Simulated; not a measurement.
# InAs: a line through a two-coordinate scan, part 2 of 2

How does the energy of InAs (F-43m, No. 216; 2 atoms in the cell) vary with normal strain along y, at normal strain along x = −2.67 %?

DFT PBEsol, scalar-relativistic, plane waves, PAW. Earlier steps stand in the parts before.

## (7) Changed: starting moments, n_extra_bands 1, spin_polarized true, ecutwfc left out

The COD entry's cell or inner coordinates are ideal or old and differ from later refinements, so a difference from it is no clean test against experiment.

File input.yaml:

```yaml
crystal:
  lattice:
    - [0.0, 3.0439335352, 3.0439335352]
    - [2.9626605098, 0.0, 3.0439335352]
    - [2.9626605098, 3.0439335352, 0.0]
  atoms:
    - { symbol: In, position: [0.0, 0.0, 0.0], spin: 0.2 }
    - { symbol: As, position: [0.75, 0.75, 0.75], spin: 0.2 }
kpoints:
  mp_grid: { grid: [12, 12, 12] }
hamiltonian:
  xc: pbesol
  pseudopotentials: { kind: paw, paw: { folder: soft_1 } }
scf:
  occupations: { method: gaussian, width: 0.15 }
  n_extra_bands: 1
output:
  forces: true
  eigenvalues: true
  stress: true
magnetization:
  spin_polarized: true
```

Command:

```console
$ dft run input.yaml --threads 1 --pin off --max-ram 2048MiB --backend cpu --events-out ev --progress --plain --runs-dir out
```

Output, cut to the lines that bear on the results:

```text
Warning: <dir> the record states the generating functional pbe (its physics header spells it `PBE`), which answers neither for hamiltonian.xc's functional nor for the pbesol family's — results may be inconsistent (PPs are generated against a specific XC)
[...]
Warning: the band count 15 (scf.n_extra_bands) hosts the net moment |M| = 0.4000 μB (N_el = 28) but caps the reachable moment at 2·n_bands − N_el = 2.0000 μB, below the 19 bands that the automatic rule leaves for it — a moment growing past the seed, or the majority channel's smearing [...]
Warning: RAYON_NUM_THREADS=1 ignored (pool sized by the plan → 1); use --threads N
scf.n_extra_bands = 1 over 14 filled bands (N_el = 28.0): the run solves 15 bands
[...]
Pseudopotentials: kind: paw
Pseudopotential: In, paw, valence charge 13, recommended cutoff 420 eV (normal), <dir>
Pseudopotential: As, paw, valence charge 15, recommended cutoff 420 eV (normal), <dir>
Functional definition: PBEsol
[...]
Crystal: 2 atoms, lattice volume = 54.901 Å³
Basis set: ecut = 420 eV, 1049 PW (Γ), exchange–correlation on 60×60×60 points (8 copies of the dense FFT grid, shifted against one another)
Bands: 15, of which v1, the nominal top of the filled ones, is band 14 counted from 1 (13 counted from 0)
Symmetry: 8 space group operations
[...]
WARN: the starting moments were not kept: the SCF closed with an absolute magnetisation of 2.7e-6 μB, where they sum to 0.4 μB in size (2 sites). That is at most 0.1 of that sum. Measured as dr2_m measures the in/out step, that magnetisation stands 6.1e-13 eV from none, at or under the [...]
SCF converged after 13 iterations
Magnetization: 0.0000 μB (14.0000 up, 14.0000 down)
Absolute magnetization: 0.0000 μB (∫|ρ↑−ρ↓|, with the PAW one-centre terms)
Spin contamination: not available (both channels occupy the highest level that they solve, and more of it may lie above: more bands (scf.n_extra_bands) resolve it)
Per-site moments (μB) at R_I (Å): [(-2.325280086411149e-7, 1.0778100882911414), (9.967326431410721e-7, 1.0778100882911414)]
Free energy (F): -10338.886809 eV
[...]
E sigma→0 (E₀):  -10338.886693 eV
Entropy (-TS):   -0.000233 eV (-0.117 meV/atom)
Fermi energy:    7.761195 eV
[...]
--- Forces (eV/Å), atoms counted from 1 ---
  atom   1  In     0.00000000     0.00000000    -0.00000000
  atom   2  As     0.00000000     0.00000000     0.00000000
[...]
--- Stress (GPa, compression-positive) ---
        2.149729       0.000000       0.000000
        0.000000       1.290935       0.000000
        0.000000       0.000000       1.290935
  P = ⅓ Tr σ = 1.5772 GPa (15.772 kbar)
--- Band table (eV; the first three rows and the last of 326) ---
  k-point 0 ↑: bands = ["-27.4051", "-27.4020", "-27.4020", "-27.3968", "-27.3932", "-6.7252", "-6.7252", "-6.7166", "-6.5928", "-6.5904", "-4.3081", "7.3694", "7.5844", "7.5844", "7.7110"]
[...]
```

It took 86 s on 1 thread of Arm Neoverse N1, shared host; peak memory 0.51 GiB.

| run | ending | energy change | pressure (GPa) | gap (eV) | force (eV/Å) | cycles | time |
| --- | --- | --- | --- | --- | --- | --- | --- |
| step 6 | converged | 0 | 1.6 | 0.00 | 0.00 | 7 | 25 s |
| variant | converged | 0.0 meV/atom | 1.6 | 0.00 | 0.00 | 13 | 86 s |

With the changed spin polarisation and band count the energy stays within 0.5 meV/atom: no moment survives, so both runs end on the same non-magnetic state.

## (8) The run at (−2.67 %, 1.33 %)

File input.yaml:

```yaml
crystal:
  lattice:
    - [0.0, 3.0439335352, 3.0844178512]
    - [2.9626605098, 0.0, 3.0844178512]
    - [2.9626605098, 3.0439335352, 0.0]
  atoms:
    - { symbol: In, position: [0.0, 0.0, 0.0] }
    - { symbol: As, position: [0.75, 0.75, 0.75] }
basis:
  ecutwfc: 420
kpoints:
  mp_grid: { grid: [12, 12, 12] }
hamiltonian:
  xc: pbesol
  pseudopotentials: { kind: paw, paw: { folder: soft_1 } }
scf:
  occupations: { method: gaussian, width: 0.15 }
output:
  forces: true
  stress: true
  eigenvalues: true
```

Command:

```console
$ dft run input.yaml --threads 1 --pin off --max-ram 2048MiB --backend cpu --events-out ev --progress --plain --runs-dir out
```

Output, cut to the lines that bear on the results:

```text
[...]
SCF converged after 7 iterations
Free energy (F): -10338.890060 eV
[...]
E sigma→0 (E₀):  -10338.889948 eV
Entropy (-TS):   -0.000225 eV (-0.113 meV/atom)
Fermi energy:    7.599053 eV
[...]
--- Forces (eV/Å), atoms counted from 1 ---
  atom   1  In     0.00000000     0.00000000     0.00000000
  atom   2  As     0.00000000     0.00000000     0.00000000
[...]
--- Stress (GPa, compression-positive) ---
        1.476942       0.000000       0.000000
        0.000000       0.656929       0.000000
        0.000000       0.000000       0.141042
  P = ⅓ Tr σ = 0.7583 GPa (7.583 kbar)
--- Band table (eV; the first three rows and the last of 280) ---
  k-point 0: bands = ["-27.5640", "-27.5611", "-27.5595", "-27.5563", "-27.5516", "-6.8750", "-6.8705", "-6.8622", "-6.7461", "-6.7427", "-4.3955", "7.1256", "7.3642", "7.4353", "7.5551", "11.2814", "11.3336", "11.3599"]
[...]
```

Wall time 42 s (1 thread of Arm Neoverse N1, shared host); peak memory 0.54 GiB.

Energy on the map's scale: 3.3 meV/atom.

## (9) Grid point (−2.67 %, 2.67 %)

Changes to input.yaml since step 8:

```diff
@@ -2,4 +2,4 @@
   lattice:
-    - [0.0, 3.0439335352, 3.0844178512]
-    - [2.9626605098, 0.0, 3.0844178512]
+    - [0.0, 3.0439335352, 3.1252065606]
+    - [2.9626605098, 0.0, 3.1252065606]
     - [2.9626605098, 3.0439335352, 0.0]
```

Command:

```console
$ dft run input.yaml --threads 1 --pin off --max-ram 2048MiB --backend cpu --events-out ev --progress --plain --runs-dir out
```

Output, cut to the lines that bear on the results:

```text
Warning: <dir> the record states the generating functional pbe (its physics header spells it `PBE`), which answers neither for hamiltonian.xc's functional nor for the pbesol family's — results may be inconsistent (PPs are generated against a specific XC)
[...]
Warning: RAYON_NUM_THREADS=1 ignored (pool sized by the plan → 1); use --threads N
[...]
Pseudopotentials: kind: paw
Pseudopotential: In, paw, valence charge 13, recommended cutoff 420 eV (normal), <dir>
Pseudopotential: As, paw, valence charge 15, recommended cutoff 420 eV (normal), <dir>
Functional definition: PBEsol
[...]
Crystal: 2 atoms, lattice volume = 56.367 Å³
Basis set: ecut = 420 eV, 1109 PW (Γ), exchange–correlation on 60×60×60 points (8 copies of the dense FFT grid, shifted against one another)
Bands: 18, of which v1, the nominal top of the filled ones, is band 14 counted from 1 (13 counted from 0)
Symmetry: 4 space group operations
Space group: F222 (ITA 22), of the structure as read, at distance tolerance 3.8e-5 Å
k-points: 280 of 1728 (time reversal used)
[...]
SCF iter   1: F=—  HF=-10338.977966 eV  |F-HF|=—  |Δ(HF+E_count)|=         —  Δρ=2.82e-2  dr2=3.59e-1  ethr=3.10e-3  ⟨swp⟩=5.6  Hψ=25656  notcnv=0
[...]
SCF iter   7: F=-10338.888120 eV  HF=-10338.888120 eV  |F-HF|=1.08e-8  |Δ(HF+E_count)|=   7.17e-8  Δρ=3.58e-6  dr2=6.66e-9  ethr=2.90e-10  ⟨swp⟩=3.0  Hψ=19356  notcnv=0
[...]
SCF converged after 7 iterations
Free energy (F): -10338.888120 eV
[...]
E sigma→0 (E₀):  -10338.888010 eV
Entropy (-TS):   -0.000220 eV (-0.110 meV/atom)
Fermi energy:    7.447079 eV
[...]
--- Forces (eV/Å), atoms counted from 1 ---
  atom   1  In     0.00000000     0.00000000     0.00000000
  atom   2  As     0.00000000     0.00000000     0.00000000
[...]
--- Stress (GPa, compression-positive) ---
        0.862462       0.000000       0.000000
        0.000000       0.079817       0.000000
        0.000000       0.000000      -0.979860
  P = ⅓ Tr σ = -0.0125 GPa (-0.125 kbar)
--- Band table (eV; the first three rows and the last of 280) ---
  k-point 0: bands = ["-27.7204", "-27.7176", "-27.7144", "-27.7134", "-27.7072", "-7.0231", "-7.0140", "-7.0060", "-6.8977", "-6.8930", "-4.4808", "6.8839", "7.1469", "7.2899", "7.4031", "11.0999", "11.1523", "11.2053"]
[...]
```

It took 52 s on 1 thread of Arm Neoverse N1, shared host; peak memory 0.55 GiB.

On the map this point reads 4.3 meV/atom.

## (10) Point (−2.67 %, 4.00 %)

Changes to input.yaml since step 9:

```diff
@@ -2,4 +2,4 @@
   lattice:
-    - [0.0, 3.0439335352, 3.1252065606]
-    - [2.9626605098, 0.0, 3.1252065606]
+    - [0.0, 3.0439335352, 3.1656908766]
+    - [2.9626605098, 0.0, 3.1656908766]
     - [2.9626605098, 3.0439335352, 0.0]
```

Command:

```console
$ dft run input.yaml --threads 1 --pin off --max-ram 2048MiB --backend cpu --events-out ev --progress --plain --runs-dir out
```

Output, cut to the lines that bear on the results:

```text
[...]
SCF converged after 7 iterations
Free energy (F): -10338.881192 eV
[...]
E sigma→0 (E₀):  -10338.881082 eV
Entropy (-TS):   -0.000219 eV (-0.110 meV/atom)
Fermi energy:    7.304405 eV
[...]
--- Forces (eV/Å), atoms counted from 1 ---
  atom   1  In     0.00000000     0.00000000     0.00000000
  atom   2  As     0.00000000     0.00000000     0.00000000
[...]
--- Stress (GPa, compression-positive) ---
        0.310983       0.000000       0.000000
        0.000000      -0.435865       0.000000
        0.000000       0.000000      -2.053552
  P = ⅓ Tr σ = -0.7261 GPa (-7.261 kbar)
--- Band table (eV; the first three rows and the last of 280) ---
  k-point 0: bands = ["-27.8715", "-27.8690", "-27.8653", "-27.8641", "-27.8575", "-7.1670", "-7.1534", "-7.1457", "-7.0450", "-7.0390", "-4.5628", "6.6478", "6.9357", "7.1501", "7.2570", "10.9256", "10.9783", "11.0580"]
[...]
```

Run time: 44 s. Hardware: 1 thread of Arm Neoverse N1, shared host; peak memory 0.55 GiB.

On the map this point reads 7.8 meV/atom.

## (11) What came out

The summary covers parts 1 to 2.

```
normal strain along y (%)  step  energy (meV/atom)  slope (meV/atom per %)  pressure (GPa)
                    −4.00     –               26.2                    −8.5            4.39
                    −2.67     3               16.4                    −6.4            3.39
                    −1.33     5                9.3                    −4.2            2.45
                     0.00     6                5.0                    −2.2            1.58
                     1.33     8                3.3                    −0.2            0.76
                     2.67     9                4.3                     1.7           −0.01
                     4.00    10                7.8                     3.5           −0.73
```

Energies count from the relaxed crystal. Rows without a step come from runs not printed here or follow by symmetry. Slopes come from the forces (and the stress, where the cell changes), not from differences of energies.

| run | outcome |
| --- | --- |
| step 4, run with dispersion d4, accuracy medium (against step 3) | -209.3 meV/atom; the pressure goes from 3.4 to 2.2 GPa |
| step 7, run with starting moments, n_extra_bands 1, spin_polarized true, ecutwfc left out (against step 6) | 0.0 meV/atom |

Along the line the energy is lowest at 1.33 %, 3.3 meV/atom from the zero. A fit to energies and slopes at the lowest point and its two neighbours puts the minimum at 1.495 %, with a curvature of about 1.5 meV/atom per %². Divided by the reference volume, that is a stiffness of about 82 GPa for this pattern of strain. The highest point computed, at −4.00 %, lies 22.9 meV/atom above the lowest. This is one cut through a surface in two coordinates; the map's lowest point lies off it.
